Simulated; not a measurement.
# CaZn2P2: relaxation and properties, part 3 of 4

This session takes CaZn2P2 and sets out to find the equilibrium cell, compute bands, density of states and charges and locate the band edges and the effective masses.

DFT r2SCAN, scalar-relativistic, plane waves, PAW. The steps go on from the part before.

### 4 Static run: bands, density of states and charges

The input, input.yaml:

```yaml
crystal:
  lattice:
    - [4.0130058811, 0.0, 0.0]
    - [-2.0065029406, 3.4753650386, 0.0]
    - [0.0, 0.0, 6.8134184467]
  atoms:
    - { symbol: Ca, position: [0.0, 0.0, 0.0] }
    - { symbol: Zn, position: [0.3333333333, 0.6666666667, 0.6332289873] }
    - { symbol: Zn, position: [0.6666666667, 0.3333333333, 0.3667710127] }
    - { symbol: P, position: [0.3333333333, 0.6666666667, 0.263523376] }
    - { symbol: P, position: [0.6666666667, 0.3333333333, 0.736476624] }
basis:
  ecutwfc: 500
kpoints:
  mp_grid: { grid: [12, 12, 4] }
  band_path:
    path:
      - [[0.0, 0.0, 0.0], [0.5, 0.0, 0.0], [0.33333333, 0.33333333, 0.0], [0.0, 0.0, 0.0], [0.0, 0.0, 0.5], [0.5, 0.0, 0.5], [0.33333333, 0.33333333, 0.5], [0.0, 0.0, 0.5]]
      - [[0.5, 0.0, 0.5], [0.5, 0.0, 0.0]]
      - [[0.33333333, 0.33333333, 0.5], [0.33333333, 0.33333333, 0.0]]
    npoints: 14
hamiltonian:
  xc: r2scan
scf:
  occupations: { method: gaussian, width: 0.02 }
  n_extra_bands: 12
output:
  forces: true
  stress: true
  eigenvalues: true
  populations: true
  dos: { projected: true, de: 0.02, nscf_kmesh: { grid: [18, 18, 6] } }
  bader: true
```

The run is started by

```sh
$ dft run input.yaml --threads 1 --pin off --max-ram 2560MiB --backend cpu --events-out ev --progress --plain --runs-dir out
```

Standard output:

```text
Warning: RAYON_NUM_THREADS=1 ignored (pool sized by the plan → 1); use --threads N
scf.n_extra_bands = 12 over 22 filled bands (N_el = 44.0): the run solves 34 bands
Engine: dft, aarch64-unknown-linux-gnu
Pseudopotentials: kind: paw
Pseudopotential: Ca, paw, valence charge 10, recommended cutoff 500 eV (meta_gga), Ca.paw
Pseudopotential: Zn, paw, valence charge 12, recommended cutoff 500 eV (meta_gga), Zn.paw
Pseudopotential: P, paw, valence charge 5, recommended cutoff 500 eV (meta_gga), P.paw
Functional definition: r2SCAN
  parameter k0 = 0.174
  parameter k1 = 0.065
  parameter a1 = 4.9479
  exchange = r2scan_x(k0 = k0, k1 = k1, a1 = a1)
  correlation = r2scan_c
Crystal: 5 atoms, lattice volume = 95.024 Å³
Basis set: ecut = 500 eV, 2431 PW (Γ), exchange–correlation on 120×120×200 points (64 copies of the dense FFT grid, shifted against one another)
Bands: 34, of which v1, the nominal top of the filled ones, is band 22 counted from 1 (21 counted from 0)
Symmetry: 12 space group operations
Space group: P-3m1 (ITA 164), of the structure as read, at distance tolerance 4.6e-5 Å
k-points: 69 of 576
Non-local potential: Ca, projectors of the file, l = 0: 3, l = 1: 2, l = 2: 2
Non-local potential: Zn, projectors of the file, l = 0: 2, l = 1: 2, l = 2: 3, l = 3: 1
Non-local potential: P, projectors of the file, l = 0: 2, l = 1: 2, l = 2: 2
PAW form: soft (Blöchl's): semilocal exchange-correlation on the pseudo side does not see the compensation charge
PAW frozen core: Ca, regenerated for the run's functional (the file was generated under x = pbe(κ = 0.804, μ = 0.2195149727645171), c = pbe(β = 0.06672455060314922))
PAW frozen core: Zn, regenerated for the run's functional (the file was generated under x = pbe(κ = 0.804, μ = 0.2195149727645171), c = pbe(β = 0.06672455060314922))
PAW frozen core: P, regenerated for the run's functional (the file was generated under x = pbe(κ = 0.804, μ = 0.2195149727645171), c = pbe(β = 0.06672455060314922))
PAW one-centre angular grid: Ca, 302 points (default); XC on 160 Gauss nodes
PAW one-centre angular grid: Zn, 590 points (default); XC on 261 of its mesh's 2673 points in the sphere
PAW one-centre angular grid: P, 302 points (default); XC on 160 Gauss nodes
Initial density: superposition of atomic densities (neutral atoms: chi_scale 0, normalization atom), corrected by the library's trained network
Initial wavefunctions: pseudopotential atomic-orbital guess
Functional: x = r2scan, c = r2scan; τ floored in thin density (d = 2e-4 eV/Å³)
SCF iter   1: F=—  HF=-9995.539111 eV  |F-HF|=—  |Δ(HF+E_count)|=         —  Δρ=1.44e-2  dr2=1.25e-1  dr2_τ=1.65e-2  ethr=1.77e-3  ⟨swp⟩=8.9  Hψ=14252  notcnv=0  defer=34
preconditioner: auto → Resta (q_TF=auto, 2.400 Å⁻¹)  ε∞=4.1  [insulator: Δε(μ)=1.093 eV  Ē_g=14.068 eV  σ=0.020 eV  W_gap=1.00  n_scr=22 (ndim 8)  ℏωp=24.7 eV  f_vac=0.007  D(μ)=0.00/eV (n_scr^D=0)  ε∞_Penn≈4.1]
SCF iter   2: F=—  HF=-9995.585608 eV  |F-HF|=—  |Δ(HF+E_count)|=   4.65e-2  Δρ=2.66e-3  dr2=6.12e-3  dr2_τ=5.35e-4  ethr=2.85e-4  ⟨swp⟩=2.9  Hψ=4776  notcnv=0  defer=344
SCF iter   3: F=—  HF=-9995.579821 eV  |F-HF|=—  |Δ(HF+E_count)|=   5.79e-3  Δρ=2.85e-3  dr2=5.29e-3  dr2_τ=4.60e-5  ethr=1.39e-5  ⟨swp⟩=2.6  Hψ=3776  notcnv=0  defer=344
SCF iter   4: F=—  HF=-9995.579134 eV  |F-HF|=—  |Δ(HF+E_count)|=   6.87e-4  Δρ=5.27e-4  dr2=2.18e-4  dr2_τ=1.13e-5  ethr=1.20e-5  ⟨swp⟩=3.0  Hψ=3941  notcnv=0  defer=344
SCF iter   5: F=—  HF=-9995.579193 eV  |F-HF|=—  |Δ(HF+E_count)|=   5.88e-5  Δρ=1.66e-4  dr2=2.73e-5  dr2_τ=1.15e-6  ethr=4.96e-7  ⟨swp⟩=3.0  Hψ=3558  notcnv=0  defer=344
SCF iter   6: F=—  HF=-9995.579203 eV  |F-HF|=—  |Δ(HF+E_count)|=   9.94e-6  Δρ=3.53e-5  dr2=1.08e-6  dr2_τ=7.94e-8  ethr=6.20e-8  ⟨swp⟩=2.0  Hψ=3480  notcnv=0  defer=344
SCF iter   7: F=-9995.579203 eV  HF=-9995.579203 eV  |F-HF|=4.19e-8  |Δ(HF+E_count)|=   5.69e-7  Δρ=1.13e-5  dr2=9.20e-8  dr2_τ=2.18e-9  ethr=2.27e-10  ⟨swp⟩=10.4  Hψ=14001  notcnv=0
SCF 1 converged in 7 iterations: F = -9995.579203 eV  dr2 = 9.20e-8
NSCF: frozen V_eff on 129 k-points
NSCF: frozen V_eff on 202 k-points
SCF converged after 7 iterations
Free energy (F): -9995.579203 eV
Harris-Foulkes:  -9995.579203 eV  (|F-HF|=4.19e-8)
Internal energy: -9995.579203 eV  (E = F + TS)
E sigma→0 (E₀):  -9995.579203 eV
Fermi energy:    8.973054 eV
--- Per-component energies (eV) ---
  E_band       = -78.555530
  E_kinetic    = 681.207218
  E_local      = -4618.992589  (includes V_loc(G=0)·N_el)
  E_nonlocal   = 1362.026268
  E_hartree    = 1900.063894
  E_xc         = -504.078459
  E_vxc        = -434.682580  (∫ρ·V_xc dr)
  E_paw        = -5711.939687  (= ΣΔE_a)
  E_vpaw       = -891.583654  (= ΣTr[D̂ρ^β])
  E_aug_tail   = -0.000087  (compensation charges beyond the density's cutoff)
  E_vtau       = 23.357126  (kinetic-family band-sum trace: ∫τ·v_τ [+ j·A + Jᵃ·Aᵃ] dr)
  E_ewald      = -3103.098174
  E_core_change = -0.767587  (= ΣΔE_core)
  E_smearing   = -0.000000  (= −TS)
  E_closure    = 0.000000  (closes the sum)
  Σ components = -9995.579203   (vs F -9995.579203, Δ=0.00e0)
--- Forces (eV/Å), atoms counted from 1 ---
  atom   1  Ca     0.00000000     0.00000000     0.00000000
  atom   2  Zn    -0.00000000    -0.00000000     0.00011440
  atom   3  Zn     0.00000000     0.00000000    -0.00011440
  atom   4  P     -0.00000000    -0.00000000    -0.00062148
  atom   5  P      0.00000000     0.00000000     0.00062148
  max |Σ_I F_I| component: 1.85e-17 eV/Å
--- Stress (GPa, compression-positive) ---
       -0.006146       0.000000       0.000000
        0.000000      -0.006146       0.000000
        0.000000       0.000000       0.001258
  P = ⅓ Tr σ = -0.0037 GPa (-0.037 kbar)
--- Band table (eV; the first three rows and the last of 69) ---
  k-point 0: bands = ["-34.0353", "-14.2379", "-14.1489", "-14.1489", "-3.9844", "-2.6271", "0.6851", "0.6851", "0.7661", "0.7661", "1.0212", "1.0212", "1.0617", "1.1489", "1.2857", "1.2857", "2.8524", "7.0504", "7.0504", "8.3120", "8.4152", "8.4152", "9.8463", "10.6523", "11.1001", "11.4634", "11.4634", "12.3401", "12.3401", "13.2205", "13.2205", "15.3673", "16.6754", "16.6754"]
  k-point 1: bands = ["-34.0353", "-14.2383", "-14.1489", "-14.1489", "-3.8690", "-2.8057", "0.6806", "0.6806", "0.7687", "0.7687", "0.8978", "1.0251", "1.0251", "1.1688", "1.2831", "1.2831", "3.4299", "7.1954", "7.1954", "7.2579", "8.1322", "8.1322", "9.8492", "11.0852", "11.5625", "11.5625", "11.8216", "12.4479", "12.4479", "13.5760", "13.5760", "14.6678", "15.8486", "15.8486"]
  k-point 2: bands = ["-34.0353", "-14.2386", "-14.1489", "-14.1489", "-3.7012", "-3.0349", "0.6763", "0.6763", "0.7713", "0.7713", "0.7946", "1.0289", "1.0289", "1.1719", "1.2805", "1.2805", "4.1785", "6.2497", "7.5345", "7.5345", "7.6746", "7.6746", "9.8758", "11.0764", "11.5091", "11.5091", "12.9412", "13.1909", "13.1909", "13.3764", "13.3764", "14.4121", "15.3811", "15.3811"]
  k-point 68: bands = ["-34.0269", "-14.2247", "-14.2247", "-14.2057", "-2.3321", "-2.3321", "0.8601", "0.8601", "0.8700", "0.9350", "0.9397", "1.0441", "1.0441", "1.1838", "1.4786", "1.4786", "3.0512", "3.0512", "4.1530", "5.3506", "6.4339", "6.4339", "10.8712", "10.8712", "12.8687", "13.2869", "13.4229", "13.4229", "14.5418", "14.5418", "15.0828", "15.4768", "15.4768", "16.1175"]
--- Löwdin populations: 5 sites ---
  site symbol       q [e]
     0     Ca      8.4266
     1     Zn     10.7622
     2     Zn     10.7622
     3      P      6.6419
     4      P      6.6419
  spilling = 0.017389 (of n_electrons = 44.000000)
--- Bader charges: 5 sites ---
  site symbol  charge [e]  shift [e]
     0     Ca      1.4502     0.0002
     1     Zn      0.6365     0.0015
     2     Zn      0.6365     0.0015
     3      P     -1.3616     0.0014
     4      P     -1.3616     0.0014
  estimated error of the sums over rays = 4.9e-4 e
```

Wall time 2.4 min (1 thread of Arm Neoverse V1, shared host); peak memory 0.81 GiB.

By site:

| atom | Löwdin electrons | Bader charge (e) | Bader volume (Å³) |
| --- | --- | --- | --- |
| Ca1 | 8.43 | +1.45 | 13.4 |
| Zn2 | 10.76 | +0.64 | 13.9 |
| Zn3 | 10.76 | +0.64 | 13.9 |
| P4 | 6.64 | -1.36 | 26.9 |
| P5 | 6.64 | -1.36 | 26.9 |

The Löwdin counts miss 0.77 of the 44 electrons, which the atomic orbitals do not span, so they are no charges.

bands.tsv at the labelled points (eV, zero at the valence-band top; the bands nearest the gap):

| point | band 19 | band 20 | band 21 | band 22 | band 23 | band 24 | band 25 | band 26 |
| --- | --- | --- | --- | --- | --- | --- | --- | --- |
| Γ | -1.36 | -0.10 | 0.00 | 0.00 | 1.43 | 2.24 | 2.68 | 3.05 |
| M | -3.29 | -2.61 | -2.30 | -1.53 | 1.12 | 3.25 | 3.37 | 5.16 |
| K | -4.62 | -2.58 | -2.58 | -2.47 | 3.32 | 3.68 | 3.68 | 4.18 |
| Γ | -1.36 | -0.10 | 0.00 | 0.00 | 1.43 | 2.24 | 2.68 | 3.05 |
| A | -0.88 | -0.88 | -0.74 | -0.74 | 1.46 | 2.66 | 3.09 | 3.09 |
| L | -2.83 | -2.75 | -1.29 | -1.25 | 1.45 | 2.10 | 2.87 | 2.92 |
| H | -4.26 | -3.06 | -1.98 | -1.98 | 2.46 | 2.46 | 4.45 | 4.87 |
| A | -0.88 | -0.88 | -0.74 | -0.74 | 1.46 | 2.66 | 3.09 | 3.09 |
| L | -2.83 | -2.75 | -1.29 | -1.25 | 1.45 | 2.10 | 2.87 | 2.92 |
| M | -3.29 | -2.61 | -2.30 | -1.53 | 1.12 | 3.25 | 3.37 | 5.16 |
| H | -4.26 | -3.06 | -1.98 | -1.98 | 2.46 | 2.46 | 4.45 | 4.87 |
| K | -4.62 | -2.58 | -2.58 | -2.47 | 3.32 | 3.68 | 3.68 | 4.18 |

Highest filled and lowest empty level along the path:

```
distance (1/Å)  highest filled (eV)  lowest empty (eV)
          0.00                 0.00               1.43
          0.26                -0.43               2.14
          0.52                -1.09               1.60
          0.77                -1.48               1.17
          0.98                -1.59               1.27
          1.13                -1.92               2.19
          1.28                -2.29               3.21
          1.43                -2.47               3.32
          1.72                -1.65               2.98
          2.02                -0.69               2.43
          2.32                -0.11               1.85
          2.54                -0.03               1.43
          2.67                -0.22               1.43
          2.80                -0.50               1.45
          2.93                -0.74               1.46
          3.19                -0.77               2.13
          3.45                -1.04               1.89
          3.71                -1.26               1.52
          3.91                -1.27               1.52
          4.06                -1.43               1.87
          4.21                -1.68               2.23
          4.36                -1.98               2.46
          4.65                -1.52               2.33
          4.95                -1.31               2.50
          5.25                -0.76               1.92
          5.43                -1.27               1.44
          5.57                -1.36               1.32
          5.70                -1.46               1.19
          5.83                -1.53               1.12
          5.93                -2.01               2.50
          6.06                -2.22               2.84
          6.19                -2.47               3.34
          6.32                -2.47               3.32
```

States per cell in windows of 1 eV, from dos.tsv and pdos.tsv (zero at the valence-band top):

| from | to | total | Zn 4s | Zn 3d | P 3p |
| --- | --- | --- | --- | --- | --- |
| -7 | -6 | 1.13 | 0.01 | 0.99 | 0.01 |
| -6 | -5 | 1.48 | 0.39 | 0.13 | 0.84 |
| -5 | -4 | 2.14 | 0.34 | 0.19 | 1.26 |
| -4 | -3 | 1.56 | 0.08 | 0.06 | 1.22 |
| -3 | -2 | 2.88 | 0.05 | 0.12 | 2.38 |
| -2 | -1 | 3.21 | 0.03 | 0.15 | 2.72 |
| -1 | 0 | 0.74 | 0.00 | 0.04 | 0.64 |
| 0 | 1 | 0.00 | 0.00 | 0.00 | 0.00 |
| 1 | 2 | 0.75 | 0.13 | 0.01 | 0.07 |
| 2 | 3 | 2.87 | 0.55 | 0.01 | 0.28 |
| 3 | 4 | 3.66 | 0.56 | 0.01 | 0.35 |
| 4 | 5 | 4.18 | 0.28 | 0.01 | 0.26 |
| 5 | 6 | 3.74 | 0.14 | 0.00 | 0.19 |
| 6 | 7 | 3.60 | 0.13 | 0.00 | 0.21 |

A further 31 or so states lie below the table's range.

### 5 Band edges anywhere in the zone

The input, input.yaml:

```yaml
crystal:
  lattice:
    - [4.0130058811, 0.0, 0.0]
    - [-2.0065029406, 3.4753650386, 0.0]
    - [0.0, 0.0, 6.8134184467]
  atoms:
    - { symbol: Ca, position: [0.0, 0.0, 0.0] }
    - { symbol: Zn, position: [0.3333333333, 0.6666666667, 0.6332289873] }
    - { symbol: Zn, position: [0.6666666667, 0.3333333333, 0.3667710127] }
    - { symbol: P, position: [0.3333333333, 0.6666666667, 0.263523376] }
    - { symbol: P, position: [0.6666666667, 0.3333333333, 0.736476624] }
basis:
  ecutwfc: 500
kpoints:
  mp_grid: { grid: [12, 12, 4] }
  band_path: { path: [VBM, CBM], npoints: 2 }
hamiltonian:
  xc: r2scan
scf:
  occupations: { method: gaussian, width: 0.02 }
output:
  forces: false
  stress: false
  eigenvalues: true
checkpoint:
  read: start.run
  write: ck
  compress: false
  write_wavefunctions: false
  write_every: 100000
```

The run is started by

```sh
$ dft run input.yaml --threads 1 --pin off --max-ram 2560MiB --backend cpu --events-out ev --progress --plain --runs-dir out
```

Standard output, cut to the lines that bear on the results:

```text
Warning: RAYON_NUM_THREADS=1 ignored (pool sized by the plan → 1); use --threads N
[...]
Pseudopotentials: kind: paw
Pseudopotential: Ca, paw, valence charge 10, recommended cutoff 500 eV (meta_gga), Ca.paw
Pseudopotential: Zn, paw, valence charge 12, recommended cutoff 500 eV (meta_gga), Zn.paw
Pseudopotential: P, paw, valence charge 5, recommended cutoff 500 eV (meta_gga), P.paw
Functional definition: r2SCAN
[...]
Crystal: 5 atoms, lattice volume = 95.024 Å³
[...]
NSCF: frozen V_eff on 34 k-points
NSCF: frozen V_eff on 34 k-points
NSCF: frozen V_eff on 34 k-points
NSCF: frozen V_eff on 17 k-points
NSCF: frozen V_eff on 21 k-points
NSCF: frozen V_eff on 13 k-points
NSCF: frozen V_eff on 11 k-points
NSCF: frozen V_eff on 11 k-points
NSCF: frozen V_eff on 11 k-points
NSCF: frozen V_eff on 3 k-points
SCF converged after 3 iterations
Free energy (F): -9995.579203 eV
[...]
E sigma→0 (E₀):  -9995.579203 eV
Fermi energy:    8.973048 eV
[...]
--- Band table (eV; the first three rows and the last of 69) ---
[... band rows left out ...]
[...]
```

It took 46 s on 1 thread of Arm Neoverse V1, shared host; peak memory 0.58 GiB.

start.run is the saved state of the run that this one goes on from.

(Continued in part 4 of 4.)
